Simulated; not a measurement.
# CdTe: stress in a strained cell

Aim: deform CdTe (equal xy, yz and zx engineering shear strains of -3 %) and compute stress, forces and field gradients with LAPW, PAW and all-electron datasets made for the crystal.

Method: DFT PBE, scalar-relativistic.

## 1. Starting point

The structure is orthorhombic, space group Cmcm (No. 63). The conventional cell has a = 6.131 Å, b = 6.189 Å, c = 6.091 Å, α = 90.00°, β = 90.00°, γ = 90.00°. Cd (site symmetry m2m) is surrounded by 6 Te at 3.03 to 3.16 Å. Te (site symmetry m2m) is surrounded by 6 Cd at 3.03 to 3.16 Å.

Coordinates:

```
CELL_PARAMETERS angstrom
3.06529 -3.09461 0.00000
3.06529 3.09461 0.00000
0.00000 0.00000 6.09065
ATOMIC_POSITIONS crystal
Cd 0.27703 0.72297 0.75000
Cd 0.72297 0.27703 0.25000
Te 0.76614 0.23386 0.75000
Te 0.23386 0.76614 0.25000
```

Atoms are numbered in the order of the input: Cd1, Cd2, Te3, Te4.

## 2. The deformed structure

Space group Cmcm before, P-1 after.

## 3. Full-potential LAPW

Input file input.yaml:

```yaml
crystal:
  lattice:
    - [3.111710135, -3.140588365, 0.00043977]
    - [3.018871865, 3.048629635, -0.0923985]
    - [-0.09135978, -0.09135978, 6.090652]
  atoms:
    - { symbol: Cd, position: [0.27703, 0.72297, 0.75] }
    - { symbol: Cd, position: [0.72297, 0.27703, 0.25] }
    - { symbol: Te, position: [0.766137, 0.233863, 0.75] }
    - { symbol: Te, position: [0.233863, 0.766137, 0.25] }
kpoints:
  mp_grid: { grid: [9, 9, 6] }
  band_path:
    path:
      - [0.0, 0.0, 0.0]
      - [0.0, 0.0, 0.5]
      - [0.5, 0.0, 0.0]
      - [0.0, 0.0, 0.0]
      - [0.0, 0.5, 0.0]
      - [-0.5, 0.5, -0.5]
      - [0.0, 0.0, 0.0]
      - [-0.5, 0.5, 0.0]
      - [0.0, 0.5, -0.5]
    npoints: 5
scf:
  occupations: { method: fermi_dirac, width: 0.05 }
hamiltonian:
  xc: pbe
  pseudopotentials: { kind: all_electron, lapw: { basis_error: 0.001 } }
output:
  forces: true
  stress: true
  eigenvalues: true
```

Launch:

```
$ dft run input.yaml --threads 1 --pin off --max-ram 4096MiB --backend cpu --events-out ev --progress --plain --runs-dir out
```

Output, shortened:

```text
LAPW: plane waves up to 7.398 Å⁻¹, error target 1.0e-3 eV per atom; small_component_spin mean_spin; Cd in spheres of 1.534 Å, 20 of its electrons in bands, Dirac shells []; Te in spheres of 1.494 Å, 24 of its electrons in bands, Dirac shells []
[...]
Pseudopotentials: kind: all_electron
Pseudopotential: Cd, LAPW, valence charge 20, Koelling and Harmon's equation, gaussian nucleus
Pseudopotential: Te, LAPW, valence charge 24, Koelling and Harmon's equation, gaussian nucleus
Functional definition: PBE
[...]
Crystal: 4 atoms, lattice volume = 115.472 Å³
Basis set: ecut = 208.5326415289907 eV, 783 PW (Γ), exchange–correlation at level 2
Bands: 53, of which v1, the nominal top of the filled ones, is band 44 counted from 1 (43 counted from 0)
Symmetry: 2 space group operations
Space group: P-1 (ITA 2), of the structure as read, at distance tolerance 4.9e-5 Å
k-points: 244 of 486
[...]
SCF iter   1: F=—  HF=-674241.257835 eV  |F-HF|=—  |Δ(HF+E_count)|=         —  Δρ=2.11e-2  dr2=1.22e0  ethr=1.38e-3  ⟨swp⟩=2.1  Hψ=81752  notcnv=0
[...]
SCF iter   8: F=-674240.731052 eV  HF=-674240.731052 eV  |F-HF|=4.66e-10  |Δ(HF+E_count)|=   9.71e-8  Δρ=3.49e-6  dr2=1.97e-8  ethr=2.85e-10  ⟨swp⟩=3.0  Hψ=39031  notcnv=0
[...]
NSCF: frozen V_eff on 41 k-points
SCF converged after 8 iterations
Free energy (F): -674240.731052 eV
[...]
E sigma→0 (E₀):  -674240.722870 eV
Entropy (-TS):   -0.016364 eV (-4.091 meV/atom)
Fermi energy:    11.426716 eV
[...]
--- Forces (eV/Å), atoms counted from 1 ---
  atom   1  Cd    -0.00429976     0.04097882    -0.00004467
  atom   2  Cd     0.00429976    -0.04097882     0.00004467
  atom   3  Te     0.00601442     0.03598060    -0.01179993
  atom   4  Te    -0.00601442    -0.03598060     0.01179993
[...]
--- Stress (GPa, compression-positive) ---
       -0.324944       0.441857       0.464812
        0.441857      -0.385855       0.479556
        0.464812       0.479556       0.022636
  P = ⅓ Tr σ = -0.2294 GPa (-2.294 kbar)
--- Band table (eV; the first three rows and the last of 244) ---
[...]
```

It took 2.4 min on 1 thread of Intel Xeon 6975P-C (Granite Rapids), shared host; peak memory 1.8 GiB.

In short: pressure -0.23 GPa; no gap; largest force 0.041 eV/Å.

## 4. PAW on the default files

Input file input.yaml:

```yaml
crystal:
  lattice:
    - [3.111710135, -3.140588365, 0.00043977]
    - [3.018871865, 3.048629635, -0.0923985]
    - [-0.09135978, -0.09135978, 6.090652]
  atoms:
    - { symbol: Cd, position: [0.27703, 0.72297, 0.75] }
    - { symbol: Cd, position: [0.72297, 0.27703, 0.25] }
    - { symbol: Te, position: [0.766137, 0.233863, 0.75] }
    - { symbol: Te, position: [0.233863, 0.766137, 0.25] }
kpoints:
  mp_grid: { grid: [9, 9, 6] }
scf:
  occupations: { method: fermi_dirac, width: 0.05 }
hamiltonian:
  xc: pbe
  pseudopotentials: { kind: paw }
output:
  forces: true
  stress: true
  eigenvalues: true
  efg: { contact_densities: true }
```

Launch:

```
$ dft run input.yaml --threads 1 --pin off --max-ram 4096MiB --backend cpu --events-out ev --progress --plain --runs-dir out
```

Output, shortened:

```text
Cd, Te: output.efg is read without spin–orbit coupling, which moves field gradients at and beside such atoms by some per cent and up to a factor of two; PAW files take it under magnetization.noncollinear and magnetization.spin_orbit
[...]
Pseudopotentials: kind: paw
Pseudopotential: Cd, paw, valence charge 20, recommended cutoff 420 eV (normal)
Pseudopotential: Te, paw, valence charge 16, recommended cutoff 420 eV (normal)
[... 1 set-up line as earlier in the session ...]
[...]
Crystal: 4 atoms, lattice volume = 115.472 Å³
Basis set: ecut = 420 eV, 2277 PW (Γ), exchange–correlation on 60×60×90 points (8 copies of the dense FFT grid, shifted against one another)
Bands: 44, of which v1, the nominal top of the filled ones, is band 36 counted from 1 (35 counted from 0)
[... 2 set-up lines as earlier in the session ...]
k-points: 244 of 486
[...]
--- Stress (GPa, compression-positive) ---
       -0.335249       0.442024       0.465103
        0.442024      -0.396284       0.479690
        0.465103       0.479690       0.012276
  P = ⅓ Tr σ = -0.2398 GPa (-2.398 kbar)
--- PAW observables at the nuclei: V_zz in 10²¹ V/m², potentials from the cell's mean, atoms counted from 1 ---
  atom   1  Cd V_zz =    +0.900127   η = 0.5551   by run symmetry: allowed
            electrostatic potential = -7706.731327 V   contact ρ = 1035917.564821 e/Å³
  atom   2  Cd V_zz =    +0.900127   η = 0.5551   by run symmetry: allowed
            electrostatic potential = -7706.731327 V   contact ρ = 1035917.564821 e/Å³
  atom   3  Te V_zz =    -1.209465   η = 0.1857   by run symmetry: allowed
            electrostatic potential = -8648.897502 V   contact ρ = 1468737.586260 e/Å³
  atom   4  Te V_zz =    -1.209465   η = 0.1857   by run symmetry: allowed
            electrostatic potential = -8648.897502 V   contact ρ = 1468737.586260 e/Å³
--- Band table (eV; the first three rows and the last of 244) ---
[...]
```

It took 31 s on 1 thread of Intel Xeon 6975P-C (Granite Rapids), shared host; peak memory 1 GiB.

In short: pressure -0.24 GPa; no gap; largest force 0.041 eV/Å; Vzz Cd1 0.90 (η = 0.56), Te3 -1.21 (η = 0.19) (10²¹ V/m²).

## 5. Datasets made for this crystal

input.yaml, as its differences from that of step 4:

```diff
@@ -16,3 +16,3 @@
   xc: pbe
-  pseudopotentials: { kind: paw }
+  pseudopotentials: { kind: all_electron, datasets: crystal }
 output:
```

Launch:

```
$ dft run input.yaml --threads 1 --pin off --max-ram 4096MiB --backend cpu --events-out ev --progress --plain --runs-dir out
```

Output, shortened:

```text
[...]
Cd, Te: output.efg is read without spin–orbit coupling, which moves field gradients at and beside such atoms by some per cent and up to a factor of two; PAW files take it under magnetization.noncollinear and magnetization.spin_orbit
[...]
[... 1 set-up line as earlier in the session ...]
Pseudopotential: Cd, paw, valence charge 12, recommended cutoff 240 eV (normal), Koelling and Harmon's equation, gaussian nucleus
Pseudopotential: Te, paw, valence charge 16, recommended cutoff 240 eV (normal), Koelling and Harmon's equation, gaussian nucleus
[... 1 set-up line as earlier in the session ...]
[...]
Crystal: 4 atoms, lattice volume = 115.472 Å³
Basis set: ecut = 240 eV, 989 PW (Γ), exchange–correlation on 48×48×64 points (8 copies of the dense FFT grid, shifted against one another)
Bands: 22, of which v1, the nominal top of the filled ones, is band 18 counted from 1 (17 counted from 0)
[...]
--- PAW observables at the nuclei: V_zz in 10²¹ V/m², potentials from the cell's mean, atoms counted from 1 ---
  atom   1  Cd V_zz =    +0.907315   η = 0.5569   by run symmetry: allowed
            electrostatic potential = -7706.664341 V   contact ρ = 1035898.046208 e/Å³
  atom   2  Cd V_zz =    +0.907315   η = 0.5569   by run symmetry: allowed
            electrostatic potential = -7706.664341 V   contact ρ = 1035898.046208 e/Å³
  atom   3  Te V_zz =    -1.168505   η = 0.1782   by run symmetry: allowed
            electrostatic potential = -8648.885248 V   contact ρ = 1468578.807828 e/Å³
  atom   4  Te V_zz =    -1.168505   η = 0.1782   by run symmetry: allowed
            electrostatic potential = -8648.885248 V   contact ρ = 1468578.807828 e/Å³
--- Band table (eV; the first three rows and the last of 244) ---
  k-point 0: bands = ["-0.0635", "0.7568", "3.1508", "3.1646", "3.1791", "3.2005", "3.2069", "3.2170", "3.2181", "3.3202", "3.3243", "3.9548", "7.4563", "9.2501", "9.5671", "10.1503", "10.8592", "10.9157", "11.2420", "11.6804", "15.7221"]
[...]
```

Wall time 39 s (1 thread of Intel Xeon 6975P-C (Granite Rapids), shared host); peak memory 1.4 GiB.

This run gives: pressure -0.23 GPa; no gap; largest force 0.041 eV/Å; Vzz Cd1 0.91 (η = 0.56), Te3 -1.17 (η = 0.18) (10²¹ V/m²).

## 6. Side by side

Stress (GPa, compression positive):

| method | xx | yy | zz | yz | xz | xy |
| --- | --- | --- | --- | --- | --- | --- |
| LAPW | -0.32 | -0.39 | 0.02 | 0.48 | 0.46 | 0.44 |
| PAW | -0.34 | -0.40 | 0.01 | 0.48 | 0.47 | 0.44 |
| crystal datasets | -0.33 | -0.39 | 0.02 | 0.48 | 0.46 | 0.44 |

Forces (eV/Å):

| atom | LAPW x | LAPW y | LAPW z | PAW x | PAW y | PAW z | crystal datasets x | crystal datasets y | crystal datasets z |
| --- | --- | --- | --- | --- | --- | --- | --- | --- | --- |
| Cd1 | -0.004 | 0.041 | 0.000 | -0.004 | 0.041 | 0.000 | -0.004 | 0.041 | 0.000 |
| Cd2 | 0.004 | -0.041 | 0.000 | 0.004 | -0.041 | 0.000 | 0.004 | -0.041 | 0.000 |
| Te3 | 0.006 | 0.036 | -0.012 | 0.006 | 0.036 | -0.012 | 0.006 | 0.036 | -0.012 |
| Te4 | -0.006 | -0.036 | 0.012 | -0.006 | -0.036 | 0.012 | -0.006 | -0.036 | 0.012 |

| method | pressure (GPa) | largest force (eV/Å) | Vzz Cd1 (10²¹ V/m²) | Vzz Te3 (10²¹ V/m²) | SCF cycles, all passes |
| --- | --- | --- | --- | --- | --- |
| LAPW | -0.23 | 0.041 | – | – | 8 |
| PAW | -0.24 | 0.041 | 0.90 | -1.21 | 6 |
| crystal datasets | -0.23 | 0.041 | 0.91 | -1.17 | 9 |

## 7. Summary of results

| quantity | value |
| --- | --- |
| pressure | LAPW -0.23, PAW -0.24, crystal datasets -0.23 GPa |
| largest shear or deviatoric stress (LAPW) | 0.48 GPa |

**Reading.** The largest part of the stress beyond the pressure is 0.48 GPa in size, in the yz component; the atoms are carried along and not relaxed. No run of the undeformed cell stands beside it, so the pressure holds what the given cell had before the change. PAW: stress within 0.01 GPa of LAPW, forces within 1 meV/Å. Crystal datasets: stress within 0.01 GPa of LAPW, forces within 1 meV/Å. Spin-orbit coupling is left out, though the cell holds Te; in elements this heavy it can shift bands and gaps by tenths of an eV.
